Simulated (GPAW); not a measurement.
The system is Ga.

```
CELL_PARAMETERS angstrom
-2.99241 2.99241 2.99241
2.99241 -2.99241 2.99241
2.99241 2.99241 -2.99241
ATOMIC_POSITIONS crystal
Ga 0.37500 0.62500 0.75000
Ga 0.62500 0.75000 0.37500
Ga 0.87500 0.25000 0.12500
Ga 0.75000 0.37500 0.62500
Ga 0.12500 0.87500 0.25000
Ga 0.25000 0.12500 0.87500
```

This isn't the form of Ga at room conditions, which is orthorhombic.

| Property | Result |
| --- | --- |
| Program | GPAW 26.7.0 |
| Task | relaxation of cell and atoms |
| Functional | PBEsol |
| Dispersion | D3 |
| Potentials or basis | PAW data sets generated in the run's folder for this functional |
| Cutoff | 600 eV |
| Basis | pw |
| k mesh | 6 × 6 × 6 |
| Occupations | fermi-dirac, width 0.05 eV |
| Spin | no spin polarisation |

At the start: pressure -1.5 GPa; volume 17.86 Å³/atom.

Q: How do energy, volume and symmetry change on relaxing?

A: Over 3 steps the energy falls by 2.2 meV/atom and the volume is 17.40 Å³/atom (-2.6 %); space group I-43d (No. 220, to 0.05 Å).

Step by step:
```
step  energy change (eV)  largest force (eV/Å)  pressure (GPa)  volume (Å³)
   1              0.0000                0.0000           -1.52       107.18
   2             -0.0012                0.0000           -1.45       107.05
   3             -0.0134                0.0000            0.06       104.40
```

Final structure:
```xyz
6
Lattice="-2.9663 2.9663 2.9663 2.9663 -2.9663 2.9663 2.9663 2.9663 -2.9663" Properties=species:S:1:pos:R:3 pbc="T T T"
Ga    2.9663    1.4831    0.7416
Ga    1.4831    0.7416    2.9663
Ga   -1.4831    2.2247    2.9663
Ga    0.7416    2.9663    1.4831
Ga    2.9663   -1.4831    2.2247
Ga    2.2247    2.9663   -1.4831
```

Caveat: the real-space grid changes only in steps as the cell moves; pairwise dispersion overbinds metals, which lowers pressure and volume.

The PBEsol+D3 cell relaxation behind this (6 atoms in its input) took 2.6 min (wall time) on one thread of Arm Neoverse V1. The host was shared, so the time is rough.
